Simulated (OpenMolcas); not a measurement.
# Au³⁺ among point charges: CASSCF and CASPT2 levels and susceptibility

How does a field of 5 point charges split the states of Au³⁺, and what χT follows?

The numbers are computed with OpenMolcas 26.06 (state-averaged CASSCF and CASPT2, spin-orbit coupling by RASSI with atomic mean-field integrals), except any that are marked as measured or tabulated.

## 1. The atom as given

| Property | Result |
| --- | --- |
| Species | Au³⁺ (gold, Z = 79, 76 electrons) |
| Basis | ANO-RCC-VTZP [8s7p5d3f1g], 84 functions |
| Scalar Hamiltonian | DKH2, point nucleus |
| Inactive shells | 1s 2s 2p 3s 3p 3d 4s 4p 4d 4f 5s 5p |
| Active space | 8 electrons in 5 orbitals (5d) |
| Some configurations of this space | 5d⁸ |
| Orbitals | optimised for each spin and parity, averaged over all roots |

The outer shells:

5d8
```
5d [↑↓][↑↓][↑↓][↑ ][↑ ]
```

The ion sits among 5 point charges of -0.65 e arranged as a square pyramid (C4v), 2.03 Å from the ion, with the axial distance 1.949 Å.

Each step is its own input file, run in one work folder so that later steps find the files of earlier ones. Labels, J, g values, rates, χT and fits are worked out afterwards by a script from the matrices that RASSI stores.

## 2. Basis and integrals

File a.inp:

```
&GATEWAY
Coord
1

Au 0.0 0.0 0.0
Basis=ANO-RCC-VTZP
Group=NoSym
NoMove
AngMom=0.0 0.0 0.0
AMFI
XField
5 Angstrom 0
2.030000 0.000000 0.000000 -0.650000
0.000000 2.030000 0.000000 -0.650000
-2.030000 0.000000 0.000000 -0.650000
0.000000 -2.030000 0.000000 -0.650000
0.000000 0.000000 1.948800 -0.650000
&SEWARD
```

Started as:

```
OMP_NUM_THREADS=1 MOLCAS_MEM=1689 MOLCAS_PROJECT=a pymolcas a.inp > a.log
```

Log:

```text
Basis set label: AU.ANO-RCC...8S7P5D3F1G.

      Electronic valence basis set:
      ------------------
      Associated Effective Charge  79.000000 au
      Associated Actual Charge     79.000000 au
      Nuclear Model: Point charge

      Shell  nPrim  nBasis  Cartesian Spherical Contaminant
         s      24       8        X
         p      21       7        X
         d      15       5                 X
         f      11       3                 X
         g       4       1                 X
                  Relativistic Douglas-Kroll-Hess integrals:
                    - DKH order of Hamiltonian: 2
                    - DKH order of Properties : 0
                  Atomic mean-field integrals
```

## 3. Reference wave functions, triplets, 10 roots

File a.inp:

```
&RASSCF
FileOrb=start.orb
Symmetry=1
Spin=3
nActEl=8 0 0
Inactive=34
Ras2=5
CIRoot=10 10 1
SDav=10
CIMx=300
Iter=120 100
PrWF=0.3
OrbListing=Nothing
MaxOrb=0
>>> COPY $Project.JobIph JOB001
```

start.orb holds the contracted functions of the basis, ordered by shell, or the orbitals of the step before.

Log:

```text
Wave function specifications:
      -----------------------------

      Number of closed shell electrons          68
      Number of electrons in active shells       8
      Max number of holes in RAS1 space          0
      Max nr of electrons in RAS3 space          0
      Number of inactive orbitals               34
      Number of active orbitals                  5
      Number of secondary orbitals              45
      Spin quantum number                      1.0
      State symmetry                             1
Orbital specifications:
      -----------------------

      Symmetry species                           1
                                                 a
      Frozen orbitals                            0
      Inactive orbitals                         34
      Active orbitals                            5
      RAS1 orbitals                              0
      RAS2 orbitals                              5
      RAS3 orbitals                              0
      Secondary orbitals                        45
      Deleted orbitals                           0
      Number of basis functions                 84
      Number of CSFs                            10
      Number of root(s) required                10
      Iter CI   SX   CI       RASSCF       Energy    max ROT     max BLB   max BLB  Level Ln srch  Step   QN
          iter iter root      energy       change     param      element    value   shift minimum  type update
 Nr of preliminary CI iterations:   1
      Total energies have been shifted. Add               -18000.00 au
        1   1   10    0  -993.78473027    0.00E+00   1.45E-01*  39  56 1  4.52E-01*  0.00   0.00    SX    NO
        2   1   11    0  -994.03048856   -2.46E-01* -2.75E-02   34  48 1  1.44E-01*  0.00   0.00    SX    NO
        3   1   11    0  -994.05506258   -2.46E-02*  2.19E-02   27  72 1 -8.84E-02*  0.00   0.00    SX    NO
        4   1   10    0  -994.06275026   -7.69E-03*  1.34E-02   30  75 1  5.48E-02*  0.00   0.00    SX    NO
        5   1   10    0  -994.06583066   -3.08E-03*  5.31E-03   27  72 1 -3.66E-02*  0.00   0.60    QN   YES
        6   1    8    0  -994.06821686   -2.39E-03* -8.22E-04   27  65 1  1.34E-03*  0.00   1.03    QN   YES
        7   1    7    0  -994.06822109   -4.24E-06*  4.63E-04   37  40 1 -3.54E-04*  0.00   1.11    QN   YES
        8   1    6    0  -994.06822144   -3.48E-07* -2.35E-04   37  40 1 -1.17E-04*  0.00   1.23    QN   YES
        9   1    6    0  -994.06822150   -5.35E-08* -1.14E-05   37  65 1 -2.83E-05   0.00   0.93    QN   YES
       10   1    4    0  -994.06822150   -1.62E-09   1.57E-06   38  66 1  2.76E-06   0.00   0.96    QN   YES
      Convergence after 10 iterations
       11   1    4    0  -994.06822150   -4.37E-11   1.57E-06   37  45 1 -5.48E-07   0.00   0.96    QN   YES
      Natural orbitals and occupation numbers for root  1
      sym 1:   2.000000   1.000000   2.000000   2.000000   1.000000
      Natural orbitals and occupation numbers for root  2
      sym 1:   1.946063   1.053937   2.000000   1.946063   1.053937
      Natural orbitals and occupation numbers for root  3
      sym 1:   2.000000   1.946063   1.946063   1.053937   1.053937
::    RASSCF root number  1 Total energy: -18994.09922285
::    RASSCF root number  2 Total energy: -18994.09169295
::    RASSCF root number  3 Total energy: -18994.09169295
::    RASSCF root number  4 Total energy: -18994.08719706
::    RASSCF root number  5 Total energy: -18994.08215156
::    RASSCF root number  6 Total energy: -18994.08140722
::    RASSCF root number  7 Total energy: -18994.08140722
::    RASSCF root number  8 Total energy: -18994.02922830
::    RASSCF root number  9 Total energy: -18994.01910744
::    RASSCF root number 10 Total energy: -18994.01910744
```

## 4. Reference wave functions, singlets, 15 roots

File a.inp:

```
&RASSCF
FileOrb=start.orb
Symmetry=1
Spin=1
nActEl=8 0 0
Inactive=34
Ras2=5
CIRoot=15 15 1
SDav=15
CIMx=300
Iter=120 100
PrWF=0.3
OrbListing=Nothing
MaxOrb=0
>>> COPY $Project.JobIph JOB002
```

Log:

```text
Wave function specifications:
      -----------------------------

      Number of closed shell electrons          68
      Number of electrons in active shells       8
      Max number of holes in RAS1 space          0
      Max nr of electrons in RAS3 space          0
      Number of inactive orbitals               34
      Number of active orbitals                  5
      Number of secondary orbitals              45
      Spin quantum number                      0.0
      State symmetry                             1
Orbital specifications:
      -----------------------

      Symmetry species                           1
                                                 a
      Frozen orbitals                            0
      Inactive orbitals                         34
      Active orbitals                            5
      RAS1 orbitals                              0
      RAS2 orbitals                              5
      RAS3 orbitals                              0
      Secondary orbitals                        45
      Deleted orbitals                           0
      Number of basis functions                 84
      Number of CSFs                            15
      Number of root(s) required                15
      Iter CI   SX   CI       RASSCF       Energy    max ROT     max BLB   max BLB  Level Ln srch  Step   QN
          iter iter root      energy       change     param      element    value   shift minimum  type update
 Nr of preliminary CI iterations:   1
      Total energies have been shifted. Add               -18000.00 au
        1   1    9    0  -994.00246464    0.00E+00  -2.30E-03   38  55 1 -5.11E-03*  0.00   0.00    SX    NO
        2   1    8    0  -994.00252880   -6.42E-05*  3.67E-04   32  48 1 -2.16E-03*  0.00   0.00    SX    NO
        3   1    8    0  -994.00253251   -3.70E-06*  2.89E-04   24  72 1  1.12E-03*  0.00   0.00    SX    NO
        4   1    7    0  -994.00253385   -1.35E-06*  1.76E-04   24  72 1 -7.53E-04*  0.00   0.00    SX    NO
        5   1    7    0  -994.00253444   -5.91E-07*  7.08E-05   24  72 1  5.05E-04*  0.00   0.60    QN   YES
        6   1    4    0  -994.00253491   -4.69E-07*  2.45E-06   37  40 1 -2.36E-06   0.00   1.00    QN   YES
        7   1    3    0  -994.00253491    0.00E+00  -2.16E-06   37  40 1 -1.08E-06   0.00   0.28    QN   YES
      Convergence after  7 iterations
        8   1    3    0  -994.00253491   -7.28E-12  -2.16E-06   38  66 1 -2.96E-07   0.00   0.28    QN   YES
      Natural orbitals and occupation numbers for root  1
      sym 1:   2.000000   1.153829   1.153829   1.846171   1.846171
      Natural orbitals and occupation numbers for root  2
      sym 1:   1.847814   0.741704   1.636006   1.887238   1.887238
      Natural orbitals and occupation numbers for root  3
      sym 1:   2.000000   1.320819   1.679181   1.679181   1.320819
::    RASSCF root number  1 Total energy: -18994.03932661
::    RASSCF root number  2 Total energy: -18994.03848204
::    RASSCF root number  3 Total energy: -18994.03062049
::    RASSCF root number  4 Total energy: -18994.03062049
::    RASSCF root number  5 Total energy: -18994.02929801
::    RASSCF root number  6 Total energy: -18994.01437276
::    RASSCF root number  7 Total energy: -18994.01124805
::    RASSCF root number  8 Total energy: -18994.00087795
::    RASSCF root number  9 Total energy: -18994.00087795
::    RASSCF root number 10 Total energy: -18993.99537334
::    RASSCF root number 11 Total energy: -18993.99517730
::    RASSCF root number 12 Total energy: -18993.99453801
::    RASSCF root number 13 Total energy: -18993.99453801
::    RASSCF root number 14 Total energy: -18993.99260629
::    RASSCF root number 15 Total energy: -18993.87006637
```

## 5. RASSI: spin-orbit coupling between the states

File a.inp:

```
&RASSI
NrOfJobIphs=2 10 15
1 2 3 4 5 6 7 8 9 10
1 2 3 4 5 6 7 8 9 10 11 12 13 14 15
IphNames
JOB001
JOB002
EJob
SpinOrbit
DIPRint=1.0
SOCoupling=1000.0
Subsets=2
Property=9
'ANGMOM' 1 'ANGMOM' 2 'ANGMOM' 3 'MLTPL  1' 1 'MLTPL  1' 2 'MLTPL  1' 3
'AMFI' 1 'AMFI' 2 'AMFI' 3
SOProperty=3
'ANGMOM' 1 'ANGMOM' 2 'ANGMOM' 3
```

Log:

```text
SPIN-FREE ENERGIES:
  (Shifted by EMIN (a.u.) =     -18994.0992228528)

 SF State       Relative EMIN(au)   Rel lowest level(eV)    D:o, cm**(-1)      L_eff

     1             0.0000000000        0.0000000000              0.0000         3.0
     2             0.0075299069        0.2048992048           1652.6235         3.0
     3             0.0075299069        0.2048992048           1652.6235         3.0
     4             0.0120257907        0.3272384356           2639.3560         3.0
     5             0.0170712936        0.4645335633           3746.7159         2.9
     6             0.0178156375        0.4847881942           3910.0805         3.0
     7             0.0178156375        0.4847881942           3910.0805         3.0
    11             0.0598962380        1.6298596676          13145.7048         2.2
    12             0.0607408174        1.6528418445          13331.0685         2.3
    13             0.0686023639        1.8667654209          15056.4785         2.1
    14             0.0686023639        1.8667654209          15056.4785         2.1
    15             0.0699248402        1.9027518341          15346.7285         2.1
     8             0.0699945567        1.9046489186          15362.0295         1.1
    10             0.0801154109        2.1800513914          17583.3003         1.0
     9             0.0801154109        2.1800513914          17583.3003         1.0
    16             0.0848500887        2.3088885367          18622.4419         4.0
    17             0.0879748058        2.3939164214          19308.2381         3.8
    18             0.0983448991        2.6761010345          21584.2105         3.9
    19             0.0983448991        2.6761010345          21584.2105         3.9
    20             0.1038495151        2.8258892679          22792.3341         4.0
    21             0.1040455503        2.8312236554          22835.3588         3.8
    22             0.1046848457        2.8486197696          22975.6679         4.0
    23             0.1046848457        2.8486197696          22975.6679         4.0
    24             0.1066165643        2.9011845118          23399.6312         3.9
    25             0.2291564779        6.2356654309          50294.0335         0.1
     Dipole printing threshold changed to   1.00000000E+00

++ Dipole transition strengths (spin-free states):
   -----------------------------------------------
     for osc. strength at least  1.00000000E+00

  ( Max oscillator strength is only    9.4072905276473803E-006 )
--
Eigenvalues of complex Hamiltonian:
   -----------------------------------
  (Shifted by EMIN (a.u.) =     -18994.0992228528)

 SO State       Relative EMIN(au)   Rel lowest level(eV)    D:o, cm**(-1)     J-value

     1            -0.0379054366        0.0000000001              0.0000         3.0
     2            -0.0379054366        0.0000000000              0.0000         3.0
     3            -0.0372806582        0.0170010878            137.1230         3.5
     4            -0.0344259331        0.0946821153            763.6628         2.0
     5            -0.0333405153        0.1242178370           1001.8844         1.6
     6            -0.0294114358        0.2311335386           1864.2177         3.5
     7            -0.0276867935        0.2780634446           2242.7329         3.7
     8            -0.0276867935        0.2780634445           2242.7329         3.7
     9            -0.0260325529        0.3230776244           2605.7968         3.7
    10             0.0065731038        1.2103227423           9761.9113         2.0
    11             0.0082557471        1.2561098014          10131.2088         1.2
    12             0.0097000657        1.2954117122          10448.2001         1.9
    13             0.0097000657        1.2954117121          10448.2001         1.9
    14             0.0138611473        1.4086405109          11361.4519         1.1
    15             0.0231333194        1.6609491664          13396.4585         2.3
    16             0.0233329535        1.6663814866          13440.2731         1.4
    17             0.0233329535        1.6663814864          13440.2731         1.4
    18             0.0253840487        1.7221946315          13890.4365         2.3
    19             0.0274445569        1.7782639153          14342.6657         2.7
    20             0.0274445569        1.7782639151          14342.6657         2.7
    21             0.0276005396        1.7825084205          14376.9000         3.0
    22             0.0591221149        2.6402541823          21295.0861         1.8
    23             0.0591221149        2.6402541824          21295.0861         1.8
    24             0.0592418680        2.6435128286          21321.3689         1.0
    25             0.0678189526        2.8769071918          23203.8214         2.0
    26             0.0682793579        2.8894354586          23304.8686         1.0
    27             0.0764442265        3.1116128507          25096.8502         0.2
    28             0.0887650410        3.4468792921          27800.9564         1.6
    29             0.0890890768        3.4556967564          27872.0740         0.8
    30             0.0890890768        3.4556967564          27872.0740         0.8
    31             0.0901844897        3.4855044602          28112.4894         1.5
    32             0.0931518661        3.5662508849          28763.7532         1.1
    33             0.1007264747        3.7723664854          30426.1876         3.1
    34             0.1011075249        3.7827353885          30509.8185         2.9
    35             0.1011075248        3.7827353882          30509.8185         2.9
    36             0.1082625849        3.9774344897          32080.1726         3.3
    37             0.1089734586        3.9967783485          32236.1914         3.9
    38             0.1091597856        4.0018485655          32277.0854         3.7
    39             0.1091597856        4.0018485656          32277.0854         3.7
    40             0.1185297876        4.2568193081          34333.5632         2.0
    41             0.1228208569        4.3735852543          35275.3440         2.0
Weights of the five most important spin-orbit-free states for each spin-orbit state.

 SO State  Total energy (au)           Spin-free states, spin, and weights
 -------------------------------------------------------------------------------------------------------
    1        -0.037905       1 1.0  0.4912    4 1.0  0.1924    3 1.0  0.1292    2 1.0  0.1244    5 1.0  0.0267
    2        -0.037905       1 1.0  0.4912    4 1.0  0.1924    2 1.0  0.1292    3 1.0  0.1244    5 1.0  0.0267
    3        -0.037281       1 1.0  0.5137    2 1.0  0.1501    3 1.0  0.1501    6 1.0  0.0764    7 1.0  0.0764
    4        -0.034426       3 1.0  0.4002    2 1.0  0.4002    5 1.0  0.0580    7 1.0  0.0485    6 1.0  0.0485
    5        -0.033341       3 1.0  0.3477    2 1.0  0.3477    6 1.0  0.1298    7 1.0  0.1298   16 0.0  0.0446
    6        -0.029411       4 1.0  0.4443    7 1.0  0.2039    6 1.0  0.2039    3 1.0  0.0504    2 1.0  0.0504
    7        -0.027687       6 1.0  0.3195    5 1.0  0.2730    4 1.0  0.1945    7 1.0  0.0769    3 1.0  0.0470
    8        -0.027687       7 1.0  0.3195    5 1.0  0.2730    4 1.0  0.1945    6 1.0  0.0769    2 1.0  0.0470
    9        -0.026033       5 1.0  0.5054    6 1.0  0.2221    7 1.0  0.2221   20 0.0  0.0282   12 0.0  0.0126
   10         0.006573      12 0.0  0.4261    8 1.0  0.1794    5 1.0  0.1051    7 1.0  0.0805    6 1.0  0.0805
   11         0.008256      11 0.0  0.4412    3 1.0  0.1022    2 1.0  0.1022    9 1.0  0.0951   10 1.0  0.0951
   12         0.009700      14 0.0  0.3621    1 1.0  0.1916    4 1.0  0.1223    8 1.0  0.1156    2 1.0  0.0767
```

Time for these steps: 11 s (1 thread, shared host).

Spin-free states:

```
  state  degeneracy  E (cm-1)  free-ion L (%)
triplet           1         0         F (100)
triplet           2      1653          F (99)
triplet           1      2639         F (100)
triplet           1      3747          F (96)
triplet           2      3910         F (100)
singlet           1     13146          D (91)
singlet           1     13331          D (86)
singlet           2     15056          D (95)
singlet           1     15347          D (96)
triplet           1     15362          P (96)
triplet           2     17583          P (99)
singlet           1     18622         G (100)
singlet           1     19308          G (86)
singlet           2     21584          G (95)
singlet           1     22792         G (100)
singlet           1     22835          G (91)
singlet           2     22976          G (99)
singlet           1     23400          G (96)
singlet           1     50294          S (99)
```

With spin-orbit coupling:

```json
{"E (cm-1)": "0.0", "Degeneracy": "2", "2S+1": "3", "g": "0.00 0.00 6.26"}
{"E (cm-1)": "137.1", "Degeneracy": "1", "2S+1": "3", "g": ""}
{"E (cm-1)": "763.7", "Degeneracy": "1", "2S+1": "3", "g": ""}
{"E (cm-1)": "1002", "Degeneracy": "1", "2S+1": "3", "g": ""}
{"E (cm-1)": "1864", "Degeneracy": "1", "2S+1": "3", "g": ""}
{"E (cm-1)": "2243", "Degeneracy": "2", "2S+1": "3", "g": "0.00 0.00 1.14"}
{"E (cm-1)": "2606", "Degeneracy": "1", "2S+1": "3", "g": ""}
{"E (cm-1)": "9762", "Degeneracy": "1", "2S+1": "3", "g": ""}
{"E (cm-1)": "10131", "Degeneracy": "1", "2S+1": "3", "g": ""}
{"E (cm-1)": "10448", "Degeneracy": "2", "2S+1": "3", "g": "0.00 0.00 1.07"}
{"E (cm-1)": "11361", "Degeneracy": "1", "2S+1": "3", "g": ""}
{"E (cm-1)": "13396", "Degeneracy": "1", "2S+1": "3", "g": ""}
{"E (cm-1)": "13440", "Degeneracy": "2", "2S+1": "3", "g": "0.00 0.00 5.77"}
{"E (cm-1)": "13890", "Degeneracy": "1", "2S+1": "3", "g": ""}
{"E (cm-1)": "14343", "Degeneracy": "2", "2S+1": "3", "g": "0.00 0.00 2.62"}
{"E (cm-1)": "14377", "Degeneracy": "1", "2S+1": "3", "g": ""}
{"E (cm-1)": "21295", "Degeneracy": "2", "2S+1": "3", "g": "0.00 0.00 2.48"}
{"E (cm-1)": "21321", "Degeneracy": "1", "2S+1": "3", "g": ""}
{"E (cm-1)": "23204", "Degeneracy": "1", "2S+1": "3", "g": ""}
{"E (cm-1)": "23305", "Degeneracy": "1", "2S+1": "3", "g": ""}
{"E (cm-1)": "25097", "Degeneracy": "1", "2S+1": "3", "g": ""}
{"E (cm-1)": "27801", "Degeneracy": "1", "2S+1": "1", "g": ""}
{"E (cm-1)": "27872", "Degeneracy": "2", "2S+1": "3", "g": "0.00 0.00 2.64"}
{"E (cm-1)": "28112", "Degeneracy": "1", "2S+1": "1", "g": ""}
```

Principal g values are given for doublets only; a zero marks a field direction without first-order Zeeman splitting.

Powder χT (cm³ K/mol): 1.25 at 2 K, 1.30 at 5 K, 1.37 at 10 K, 1.51 at 20 K, 1.92 at 50 K, 2.34 at 100 K, 2.56 at 150 K, 2.70 at 200 K, 2.81 at 250 K, 2.90 at 300 K.

Orbitals of the lowest block (energies include the constant potential of the surroundings):

```
shell     space  energy (hartree)  mean occupation  ⟨r²⟩ (bohr²)
   1s  inactive        -2976.4726            2.000      0.000362
   2s  inactive         -531.5880            2.000       0.00591
   2p  inactive         -462.1020            6.000       0.00497
   3s  inactive         -128.3850            2.000        0.0385
   3p  inactive         -107.7549            6.000        0.0394
   3d  inactive          -84.5413           10.000        0.0330
   4s  inactive          -29.6046            2.000         0.187
   4p  inactive          -22.6815            6.000         0.212
   4d  inactive          -13.9665           10.000         0.242
   4f  inactive           -4.3059           14.000         0.296
   5s  inactive           -5.1671            2.000         0.989
   5p  inactive           -3.2128            6.000          1.29
   5d      RAS2                              8.000          2.36
```

(Part 1 of 2 ends here.)

Of two timed runs behind this, the shorter took 11 s of wall time and the longer 20 s, on one thread (processor not recorded).
